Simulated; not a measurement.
# GePNH (quartet): wB97M-V, B2PLYP, RPA-PBE over vertical spin and charge gaps and displaced geometries, cc-pVDZ

How well do these functionals follow the top wave-function level for GePNH (quartet) over vertical spin and charge gaps and displaced geometries?

Method: cc-pVDZ, all electrons in the functionals, frozen cores in the correlation of double hybrids and RPA; program: unnamed code, Gaussian basis.

Plan: wB97M-V, B2PLYP, RPA-PBE, at charge 0, quartet; charge 0, doublet; charge 0, sextet; charge 1, triplet; charge 1, quintet; displaced geometry v1; displaced geometry v2.

31 further runs of the same task are left out: 7 for a known fault of the program, 8 that didn't finish, 16 set aside as unsound or not needed.

## Step 1: What is computed

The geometry is a PBE0/def2-TZVP stationary point (not a proven minimum). No spin-orbit coupling is included. The filled d shell of Ge may be among the frozen orbitals whatever the setting's name suggests; the logs give the count.

4 atoms, charge 0, spin multiplicity 4.

Atoms are counted from 1 here; the program's logs count them from 0.

Bond lengths: Ge1–P2 2.340 Å, P2–N3 1.544 Å, N3–H4 1.008 Å. Angles: Ge1–P2–N3 112.6°, P2–N3–H4 134.4°.

No dispersion term is added; wB97M-V holds VV10 nonlocal correlation.

The geometry shown and the zero of energy belong to the point charge 0, quartet. The yardstick, RCCSDT(Q), and other wave-function levels (R restricted, U unrestricted, valence and pair active spaces) come from earlier runs.

## Step 2: wB97M-V, charge 0, quartet

Input file in.yaml:

```yaml
crystal:
  periodic: [false, false, false]
  atoms:
    - {symbol: Ge, position_ang: [0.000000, -0.088165, 1.003333]}
    - {symbol: P, position_ang: [0.000000, 0.538146, -1.251469]}
    - {symbol: N, position_ang: [0.000000, -0.676259, -2.205119]}
    - {symbol: H, position_ang: [0.000000, -0.785688, -3.207505]}
basis:
  gaussian: {orbitals: cc-pVDZ}
magnetization: {spin_polarized: true, initial_magnetization: 3}
hamiltonian: {xc: {name: wB97M-V}}
output: {orbitals: {seedname: orbitals}}
```

Launch:

```
dft run in.yaml --threads 1 --pin off --events-out ev --progress --plain --max-ram 2393MiB
```

The log of the run, cut to the lines that bear on the results:

```text
Functional definition: wB97M-V
  name "wB97M-V"
  cite "Mardirossian & Head-Gordon, J. Chem. Phys. 144, 214110 (2016) doi:10.1063/1.4952647"
  cite "Becke, J. Chem. Phys. 107, 8554 (1997) doi:10.1063/1.475007"
  cite "Vydrov & Van Voorhis, J. Chem. Phys. 133, 244103 (2010) doi:10.1063/1.3521275"
  # Of w^i u^j: cxij and so on, Table III.
[...]
  gx(w, u) = 1 - cx + cx01*u + cx10*w
  gss(w, u) = css00 + css04*u^4 + css10*w + css20*w^2 + css43*w^4*u^3
  gos(w, u) = cos00 + cos10*w + (cos20 + cos21*u)*w^2 + (cos60 + cos61*u)*w^6
[...]
      + integral(e_c_pw_mod_opposite_spin*gos(b97_w_opposite, b97_u_opposite)) + vv10(b, c)
701 factors; integrals over basis functions are off by at most 1.3e-3 eV
183 factors; integrals over basis functions are off by at most 6.0e-6 eV
[...]
mean field -67305.48166260 eV, -2473.4308298067 hartree, gradient 7.3e-5 eV, S^2 3.769685; 2 other end points of the search recorded, 0 dependent functions left out
reference -67305.48169415 eV, -2473.4308309658 hartree; 29, 26 occupied and 35, 38 virtual orbitals, 701 factors
Total energy: -67305.48169415 eV, -2473.4308309658 hartree
```

It took 19 s on 1 thread of Arm Neoverse V2, shared host; peak memory 0.28 GiB.

From the report: ⟨S²⟩ of the determinant 3.770 (pure quartet: 3.75).

## Step 3: wB97M-V, charge 0, doublet

Edit in.yaml of step 2 so:

```diff
@@ -9,4 +9,4 @@
   gaussian: {orbitals: cc-pVDZ}
-magnetization: {spin_polarized: true, initial_magnetization: 3}
+magnetization: {spin_polarized: true, initial_magnetization: 1}
 hamiltonian: {xc: {name: wB97M-V}}
-output: {orbitals: {seedname: orbitals}}
+output: {forces: true, orbitals: {seedname: orbitals}}
```

The command is unchanged.

The log of the run, cut to the lines that bear on the results:

```text
Functional definition: wB97M-V
  name "wB97M-V"
  cite "Mardirossian & Head-Gordon, J. Chem. Phys. 144, 214110 (2016) doi:10.1063/1.4952647"
  cite "Becke, J. Chem. Phys. 107, 8554 (1997) doi:10.1063/1.475007"
  cite "Vydrov & Van Voorhis, J. Chem. Phys. 133, 244103 (2010) doi:10.1063/1.3521275"
  # Of w^i u^j: cxij and so on, Table III.
[...]
  gx(w, u) = 1 - cx + cx01*u + cx10*w
  gss(w, u) = css00 + css04*u^4 + css10*w + css20*w^2 + css43*w^4*u^3
  gos(w, u) = cos00 + cos10*w + (cos20 + cos21*u)*w^2 + (cos60 + cos61*u)*w^6
[...]
      + integral(e_c_pw_mod_opposite_spin*gos(b97_w_opposite, b97_u_opposite)) + vv10(b, c)
701 factors; integrals over basis functions are off by at most 1.3e-3 eV
183 factors; integrals over basis functions are off by at most 6.0e-6 eV
[...]
mean field -67305.59417328 eV, -2473.4349644977 hartree, gradient 1.1e-5 eV, S^2 0.856607; 4 other end points of the search recorded, 0 dependent functions left out
[...]
reference -67305.59420567 eV, -2473.4349656879 hartree; 28, 27 occupied and 36, 37 virtual orbitals, 701 factors
Total energy: -67305.59420567 eV, -2473.4349656879 hartree
Atom 0 at     0.000000    -0.088165     1.003333 Å, force     0.000000    -0.029950    -0.067680 eV/Å
Atom 1 at     0.000000     0.538146    -1.251469 Å, force    -0.000000     1.692711     0.529110 eV/Å
Atom 2 at     0.000000    -0.676259    -2.205119 Å, force     0.000000    -2.529882    -0.039057 eV/Å
Atom 3 at     0.000000    -0.785688    -3.207505 Å, force     0.000000     0.867121    -0.422372 eV/Å
Dipole moment:    -0.000000     0.034132    -0.015255 e Å
```

Run time: 46 s. Hardware: 1 thread of Arm Neoverse V2, shared host; peak memory 0.29 GiB.

From the report: ⟨S²⟩ of the determinant 0.857 (pure doublet: 0.75).

From charge 0, quartet: -112.5 meV.

## Step 4: wB97M-V, charge 0, sextet

Edit in.yaml of step 3 so:

```diff
@@ -9,4 +9,4 @@
   gaussian: {orbitals: cc-pVDZ}
-magnetization: {spin_polarized: true, initial_magnetization: 1}
+magnetization: {spin_polarized: true, initial_magnetization: 5}
 hamiltonian: {xc: {name: wB97M-V}}
-output: {forces: true, orbitals: {seedname: orbitals}}
+output: {orbitals: {seedname: orbitals}}
```

Launched as before.

The log of the run, cut to the lines that bear on the results:

```text
Functional definition: wB97M-V
  name "wB97M-V"
  cite "Mardirossian & Head-Gordon, J. Chem. Phys. 144, 214110 (2016) doi:10.1063/1.4952647"
  cite "Becke, J. Chem. Phys. 107, 8554 (1997) doi:10.1063/1.475007"
  cite "Vydrov & Van Voorhis, J. Chem. Phys. 133, 244103 (2010) doi:10.1063/1.3521275"
  # Of w^i u^j: cxij and so on, Table III.
[...]
  gx(w, u) = 1 - cx + cx01*u + cx10*w
  gss(w, u) = css00 + css04*u^4 + css10*w + css20*w^2 + css43*w^4*u^3
  gos(w, u) = cos00 + cos10*w + (cos20 + cos21*u)*w^2 + (cos60 + cos61*u)*w^6
[...]
      + integral(e_c_pw_mod_opposite_spin*gos(b97_w_opposite, b97_u_opposite)) + vv10(b, c)
701 factors; integrals over basis functions are off by at most 1.3e-3 eV
183 factors; integrals over basis functions are off by at most 6.0e-6 eV
[...]
mean field -67301.28759363 eV, -2473.2767006147 hartree, gradient 5.4e-6 eV, S^2 8.757173; 1 other end points of the search recorded, 0 dependent functions left out
reference -67301.28762457 eV, -2473.2767017519 hartree; 30, 25 occupied and 34, 39 virtual orbitals, 701 factors
Total energy: -67301.28762457 eV, -2473.2767017519 hartree
```

Run time: 23 s. Hardware: 1 thread of Arm Neoverse V2, shared host; peak memory 0.29 GiB.

From the report: ⟨S²⟩ of the determinant 8.757 (pure sextet: 8.75).

From charge 0, quartet: +4194.1 meV.

## Step 5: wB97M-V, charge 1, triplet

Edit in.yaml of step 4 so:

```diff
@@ -9,3 +9,4 @@
   gaussian: {orbitals: cc-pVDZ}
-magnetization: {spin_polarized: true, initial_magnetization: 5}
+total_charge: 1
+magnetization: {spin_polarized: true, initial_magnetization: 2}
 hamiltonian: {xc: {name: wB97M-V}}
```

Same command.

The log of the run, cut to the lines that bear on the results:

```text
Functional definition: wB97M-V
  name "wB97M-V"
  cite "Mardirossian & Head-Gordon, J. Chem. Phys. 144, 214110 (2016) doi:10.1063/1.4952647"
  cite "Becke, J. Chem. Phys. 107, 8554 (1997) doi:10.1063/1.475007"
  cite "Vydrov & Van Voorhis, J. Chem. Phys. 133, 244103 (2010) doi:10.1063/1.3521275"
  # Of w^i u^j: cxij and so on, Table III.
[...]
  gx(w, u) = 1 - cx + cx01*u + cx10*w
  gss(w, u) = css00 + css04*u^4 + css10*w + css20*w^2 + css43*w^4*u^3
  gos(w, u) = cos00 + cos10*w + (cos20 + cos21*u)*w^2 + (cos60 + cos61*u)*w^6
[...]
      + integral(e_c_pw_mod_opposite_spin*gos(b97_w_opposite, b97_u_opposite)) + vv10(b, c)
701 factors; integrals over basis functions are off by at most 1.3e-3 eV
183 factors; integrals over basis functions are off by at most 6.0e-6 eV
[...]
mean field -67298.39289058 eV, -2473.1703222399 hartree, gradient 2.6e-5 eV, S^2 2.030120; 3 other end points of the search recorded, 0 dependent functions left out
reference -67298.39292353 eV, -2473.1703234505 hartree; 28, 26 occupied and 36, 38 virtual orbitals, 701 factors
Total energy: -67298.39292353 eV, -2473.1703234505 hartree
```

Wall time 23 s (1 thread of Arm Neoverse V2, shared host); peak memory 0.28 GiB.

From the report: ⟨S²⟩ of the determinant 2.030 (pure triplet: 2.00).

From charge 0, quartet: +7088.8 meV.

## Step 6: wB97M-V, charge 1, quintet

Edit in.yaml of step 5 so:

```diff
@@ -10,4 +10,4 @@
 total_charge: 1
-magnetization: {spin_polarized: true, initial_magnetization: 2}
+magnetization: {spin_polarized: true, initial_magnetization: 4}
 hamiltonian: {xc: {name: wB97M-V}}
-output: {orbitals: {seedname: orbitals}}
+output: {forces: true, orbitals: {seedname: orbitals}}
```

Same command.

The log of the run, cut to the lines that bear on the results:

```text
Functional definition: wB97M-V
  name "wB97M-V"
  cite "Mardirossian & Head-Gordon, J. Chem. Phys. 144, 214110 (2016) doi:10.1063/1.4952647"
  cite "Becke, J. Chem. Phys. 107, 8554 (1997) doi:10.1063/1.475007"
  cite "Vydrov & Van Voorhis, J. Chem. Phys. 133, 244103 (2010) doi:10.1063/1.3521275"
  # Of w^i u^j: cxij and so on, Table III.
[...]
  gx(w, u) = 1 - cx + cx01*u + cx10*w
  gss(w, u) = css00 + css04*u^4 + css10*w + css20*w^2 + css43*w^4*u^3
  gos(w, u) = cos00 + cos10*w + (cos20 + cos21*u)*w^2 + (cos60 + cos61*u)*w^6
[...]
      + integral(e_c_pw_mod_opposite_spin*gos(b97_w_opposite, b97_u_opposite)) + vv10(b, c)
701 factors; integrals over basis functions are off by at most 1.3e-3 eV
183 factors; integrals over basis functions are off by at most 6.0e-6 eV
[...]
mean field -67295.12960280 eV, -2473.0503986256 hartree, gradient 1.7e-5 eV, S^2 6.013127; 4 other end points of the search recorded, 0 dependent functions left out
[...]
reference -67295.12963466 eV, -2473.0503997968 hartree; 29, 25 occupied and 35, 39 virtual orbitals, 701 factors
Total energy: -67295.12963466 eV, -2473.0503997968 hartree
Atom 0 at     0.000000    -0.088165     1.003333 Å, force     0.000000    -0.001057    -0.864147 eV/Å
Atom 1 at     0.000000     0.538146    -1.251469 Å, force     0.000000     3.723154     3.440560 eV/Å
Atom 2 at     0.000000    -0.676259    -2.205119 Å, force    -0.000000    -3.503500    -1.696572 eV/Å
Atom 3 at     0.000000    -0.785688    -3.207505 Å, force     0.000000    -0.218596    -0.879841 eV/Å
Dipole moment:    -0.000000    -0.079194    -0.559792 e Å
```

Run time: 31 s. Hardware: 1 thread of Arm Neoverse V2, shared host; peak memory 0.29 GiB.

From the report: ⟨S²⟩ of the determinant 6.013 (pure quintet: 6.00).

From charge 0, quartet: +10352.1 meV.

## Step 7: wB97M-V, displaced geometry v1

Input file in.yaml:

```yaml
crystal:
  periodic: [false, false, false]
  atoms:
    - {symbol: Ge, position_ang: [-0.004874, -0.088880, 1.012797]}
    - {symbol: P, position_ang: [-0.005708, 0.521288, -1.253158]}
    - {symbol: N, position_ang: [0.042256, -0.633807, -2.249421]}
    - {symbol: H, position_ang: [-0.060521, -0.806050, -3.222005]}
basis:
  gaussian: {orbitals: cc-pVDZ}
magnetization: {spin_polarized: true, initial_magnetization: 3}
hamiltonian: {xc: {name: wB97M-V}}
output: {forces: true, orbitals: {seedname: orbitals}}
```

Launched as before.

The log of the run, cut to the lines that bear on the results:

```text
Functional definition: wB97M-V
  name "wB97M-V"
  cite "Mardirossian & Head-Gordon, J. Chem. Phys. 144, 214110 (2016) doi:10.1063/1.4952647"
  cite "Becke, J. Chem. Phys. 107, 8554 (1997) doi:10.1063/1.475007"
  cite "Vydrov & Van Voorhis, J. Chem. Phys. 133, 244103 (2010) doi:10.1063/1.3521275"
  # Of w^i u^j: cxij and so on, Table III.
[...]
  gx(w, u) = 1 - cx + cx01*u + cx10*w
  gss(w, u) = css00 + css04*u^4 + css10*w + css20*w^2 + css43*w^4*u^3
  gos(w, u) = cos00 + cos10*w + (cos20 + cos21*u)*w^2 + (cos60 + cos61*u)*w^6
[...]
      + integral(e_c_pw_mod_opposite_spin*gos(b97_w_opposite, b97_u_opposite)) + vv10(b, c)
701 factors; integrals over basis functions are off by at most 1.2e-3 eV
184 factors; integrals over basis functions are off by at most 5.9e-6 eV
[...]
mean field -67305.43475933 eV, -2473.4291061432 hartree, gradient 8.0e-5 eV, S^2 3.768239; 2 other end points of the search recorded, 0 dependent functions left out
[...]
reference -67305.43479087 eV, -2473.4291073023 hartree; 29, 26 occupied and 35, 38 virtual orbitals, 701 factors
Total energy: -67305.43479087 eV, -2473.4291073023 hartree
Atom 0 at    -0.004874    -0.088880     1.012797 Å, force     0.022326    -0.162716     0.189187 eV/Å
Atom 1 at    -0.005708     0.521288    -1.253158 Å, force    -0.060910     1.507382     0.723155 eV/Å
Atom 2 at     0.042256    -0.633807    -2.249421 Å, force     0.087125    -1.200707     0.089420 eV/Å
Atom 3 at    -0.060521    -0.806050    -3.222005 Å, force    -0.048541    -0.143959    -1.001762 eV/Å
Dipole moment:    -0.040279     0.081287    -0.391052 e Å
```

Wall time 20 s (1 thread of Arm Neoverse V2, shared host); peak memory 0.28 GiB.

From the report: ⟨S²⟩ of the determinant 3.768 (pure quartet: 3.75).

From charge 0, quartet: +46.9 meV.

## Step 8: wB97M-V, displaced geometry v2

Input file in.yaml:

```yaml
crystal:
  periodic: [false, false, false]
  atoms:
    - {symbol: Ge, position_ang: [0.053512, -0.086838, 0.999719]}
    - {symbol: P, position_ang: [-0.111362, 0.547847, -1.243489]}
    - {symbol: N, position_ang: [-0.034741, -0.698982, -2.205319]}
    - {symbol: H, position_ang: [0.048367, -0.863681, -3.189491]}
basis:
  gaussian: {orbitals: cc-pVDZ}
magnetization: {spin_polarized: true, initial_magnetization: 3}
hamiltonian: {xc: {name: wB97M-V}}
output: {forces: true, orbitals: {seedname: orbitals}}
```

Same command.

The log of the run, cut to the lines that bear on the results:

```text
Functional definition: wB97M-V
  name "wB97M-V"
  cite "Mardirossian & Head-Gordon, J. Chem. Phys. 144, 214110 (2016) doi:10.1063/1.4952647"
  cite "Becke, J. Chem. Phys. 107, 8554 (1997) doi:10.1063/1.475007"
  cite "Vydrov & Van Voorhis, J. Chem. Phys. 133, 244103 (2010) doi:10.1063/1.3521275"
  # Of w^i u^j: cxij and so on, Table III.
[...]
  gx(w, u) = 1 - cx + cx01*u + cx10*w
  gss(w, u) = css00 + css04*u^4 + css10*w + css20*w^2 + css43*w^4*u^3
  gos(w, u) = cos00 + cos10*w + (cos20 + cos21*u)*w^2 + (cos60 + cos61*u)*w^6
[...]
      + integral(e_c_pw_mod_opposite_spin*gos(b97_w_opposite, b97_u_opposite)) + vv10(b, c)
701 factors; integrals over basis functions are off by at most 1.2e-3 eV
183 factors; integrals over basis functions are off by at most 5.8e-6 eV
[...]
mean field -67305.47885528 eV, -2473.4307266394 hartree, gradient 4.1e-5 eV, S^2 3.772910; 2 other end points of the search recorded, 0 dependent functions left out
[...]
reference -67305.47888694 eV, -2473.4307278030 hartree; 29, 26 occupied and 35, 38 virtual orbitals, 701 factors
Total energy: -67305.47888694 eV, -2473.4307278030 hartree
Atom 0 at     0.053512    -0.086838     0.999719 Å, force     0.000116    -0.087810     0.142989 eV/Å
Atom 1 at    -0.111362     0.547847    -1.243489 Å, force     0.012466    -0.314892    -0.605747 eV/Å
Atom 2 at    -0.034741    -0.698982    -2.205319 Å, force    -0.026211     0.438917     1.185741 eV/Å
Atom 3 at     0.048367    -0.863681    -3.189491 Å, force     0.013629    -0.036215    -0.722983 eV/Å
Dipole moment:     0.015839     0.088112    -0.337384 e Å
```

Wall time 21 s (1 thread of Arm Neoverse V2, shared host); peak memory 0.28 GiB.

From the report: ⟨S²⟩ of the determinant 3.773 (pure quartet: 3.75).

From charge 0, quartet: +2.8 meV.

## Step 9: B2PLYP, charge 0, quartet

Input file in.yaml:

```yaml
crystal:
  periodic: [false, false, false]
  atoms:
    - {symbol: Ge, position_ang: [0.000000, -0.088165, 1.003333]}
    - {symbol: P, position_ang: [0.000000, 0.538146, -1.251469]}
    - {symbol: N, position_ang: [0.000000, -0.676259, -2.205119]}
    - {symbol: H, position_ang: [0.000000, -0.785688, -3.207505]}
basis:
  gaussian: {orbitals: cc-pVDZ}
magnetization: {spin_polarized: true, initial_magnetization: 3}
hamiltonian: {xc: {name: B2PLYP}}
correlation: {electrons: outside_noble_gas}
```

Same command.

The log of the run, cut to the lines that bear on the results:

```text
Functional definition: B2PLYP
  name "B2PLYP"
  cite "Grimme, J. Chem. Phys. 124, 034108 (2006) doi:10.1063/1.2148954"
  cite "Becke, Phys. Rev. A 38, 3098 (1988) doi:10.1103/PhysRevA.38.3098"
  cite "Lee, Yang & Parr, Phys. Rev. B 37, 785 (1988) doi:10.1103/PhysRevB.37.785"
[...]
701 factors; integrals over basis functions are off by at most 1.3e-3 eV
[...]
mean field -67290.23439415 eV, -2472.8705030259 hartree, gradient 9.5e-6 eV, S^2 3.791302; 4 other end points of the search recorded, 0 dependent functions left out
20 core orbitals not correlated: weight in the atoms' cores, before any rotation towards them, 0.999 or more for the frozen orbitals, at most 0.000 for the correlated occupied ones
reference -67290.23452611 eV, -2472.8705078756 hartree; 9, 6 occupied and 35, 38 virtual orbitals, 701 factors
second order -11.42945824 eV of doubles, -0.00000000 eV of singles
Total energy: -67293.32047984 eV, -2472.9839145832 hartree
```

Run time: 6 s. Hardware: 1 thread of Arm Neoverse V2, shared host.

From the report: ⟨S²⟩ of the determinant 3.791 (pure quartet: 3.75).

## Step 10: B2PLYP, charge 0, doublet

Edit in.yaml of step 9 so:

```diff
@@ -9,3 +9,3 @@
   gaussian: {orbitals: cc-pVDZ}
-magnetization: {spin_polarized: true, initial_magnetization: 3}
+magnetization: {spin_polarized: true, initial_magnetization: 1}
 hamiltonian: {xc: {name: B2PLYP}}
```

The command is unchanged.

The log of the run, cut to the lines that bear on the results:

```text
Functional definition: B2PLYP
  name "B2PLYP"
  cite "Grimme, J. Chem. Phys. 124, 034108 (2006) doi:10.1063/1.2148954"
  cite "Becke, Phys. Rev. A 38, 3098 (1988) doi:10.1103/PhysRevA.38.3098"
  cite "Lee, Yang & Parr, Phys. Rev. B 37, 785 (1988) doi:10.1103/PhysRevB.37.785"
[...]
701 factors; integrals over basis functions are off by at most 1.3e-3 eV
[...]
mean field -67290.24573548 eV, -2472.8709198120 hartree, gradient 2.4e-6 eV, S^2 1.156065; 10 other end points of the search recorded, 0 dependent functions left out
20 core orbitals not correlated: weight in the atoms' cores, before any rotation towards them, 1.000 or more for the frozen orbitals, at most 0.000 for the correlated occupied ones
reference -67290.24586873 eV, -2472.8709247090 hartree; 8, 7 occupied and 36, 37 virtual orbitals, 701 factors
second order -11.34146439 eV of doubles, -0.00000000 eV of singles
Total energy: -67293.30806411 eV, -2472.9834583137 hartree
```

It took 33 s on 1 thread of Arm Neoverse V2, shared host.

From the report: ⟨S²⟩ of the determinant 1.156 (pure doublet: 0.75).

From charge 0, quartet: +12.4 meV.

## Step 11: B2PLYP, charge 0, sextet

Edit in.yaml of step 10 so:

```diff
@@ -9,3 +9,3 @@
   gaussian: {orbitals: cc-pVDZ}
-magnetization: {spin_polarized: true, initial_magnetization: 1}
+magnetization: {spin_polarized: true, initial_magnetization: 5}
 hamiltonian: {xc: {name: B2PLYP}}
```

Same command.

The log of the run, cut to the lines that bear on the results:

```text
Functional definition: B2PLYP
  name "B2PLYP"
  cite "Grimme, J. Chem. Phys. 124, 034108 (2006) doi:10.1063/1.2148954"
  cite "Becke, Phys. Rev. A 38, 3098 (1988) doi:10.1103/PhysRevA.38.3098"
  cite "Lee, Yang & Parr, Phys. Rev. B 37, 785 (1988) doi:10.1103/PhysRevB.37.785"
[...]
701 factors; integrals over basis functions are off by at most 1.3e-3 eV
[...]
mean field -67286.53988289 eV, -2472.7347322415 hartree, gradient 5.8e-6 eV, S^2 8.764364; 4 other end points of the search recorded, 0 dependent functions left out
20 core orbitals not correlated: weight in the atoms' cores, before any rotation towards them, 0.999 or more for the frozen orbitals, at most 0.000 for the correlated occupied ones
reference -67286.54001194 eV, -2472.7347369838 hartree; 10, 5 occupied and 34, 39 virtual orbitals, 701 factors
second order -9.63018603 eV of doubles, -0.00000000 eV of singles
Total energy: -67289.14016217 eV, -2472.8302907423 hartree
```

Wall time 7.5 s (1 thread of Arm Neoverse V2, shared host).

From the report: ⟨S²⟩ of the determinant 8.764 (pure sextet: 8.75).

From charge 0, quartet: +4180.3 meV.

## Step 12: B2PLYP, charge 1, triplet

Edit in.yaml of step 11 so:

```diff
@@ -9,3 +9,4 @@
   gaussian: {orbitals: cc-pVDZ}
-magnetization: {spin_polarized: true, initial_magnetization: 5}
+total_charge: 1
+magnetization: {spin_polarized: true, initial_magnetization: 2}
 hamiltonian: {xc: {name: B2PLYP}}
```

Same command.

The log of the run, cut to the lines that bear on the results:

```text
Functional definition: B2PLYP
  name "B2PLYP"
  cite "Grimme, J. Chem. Phys. 124, 034108 (2006) doi:10.1063/1.2148954"
  cite "Becke, Phys. Rev. A 38, 3098 (1988) doi:10.1103/PhysRevA.38.3098"
  cite "Lee, Yang & Parr, Phys. Rev. B 37, 785 (1988) doi:10.1103/PhysRevB.37.785"
[...]
701 factors; integrals over basis functions are off by at most 1.3e-3 eV
[...]
mean field -67283.28713976 eV, -2472.6151961362 hartree, gradient 2.3e-6 eV, S^2 2.076105; 4 other end points of the search recorded, 0 dependent functions left out
20 core orbitals not correlated: weight in the atoms' cores, before any rotation towards them, 1.000 or more for the frozen orbitals, at most 0.000 for the correlated occupied ones
reference -67283.28726375 eV, -2472.6152006925 hartree; 8, 6 occupied and 36, 38 virtual orbitals, 701 factors
second order -11.07636429 eV of doubles, -0.00000000 eV of singles
Total energy: -67286.27788210 eV, -2472.7251038900 hartree
```

It took 7 s on 1 thread of Arm Neoverse V2, shared host.

From the report: ⟨S²⟩ of the determinant 2.076 (pure triplet: 2.00).

From charge 0, quartet: +7042.6 meV.

(Continued in part 2 of 2.)
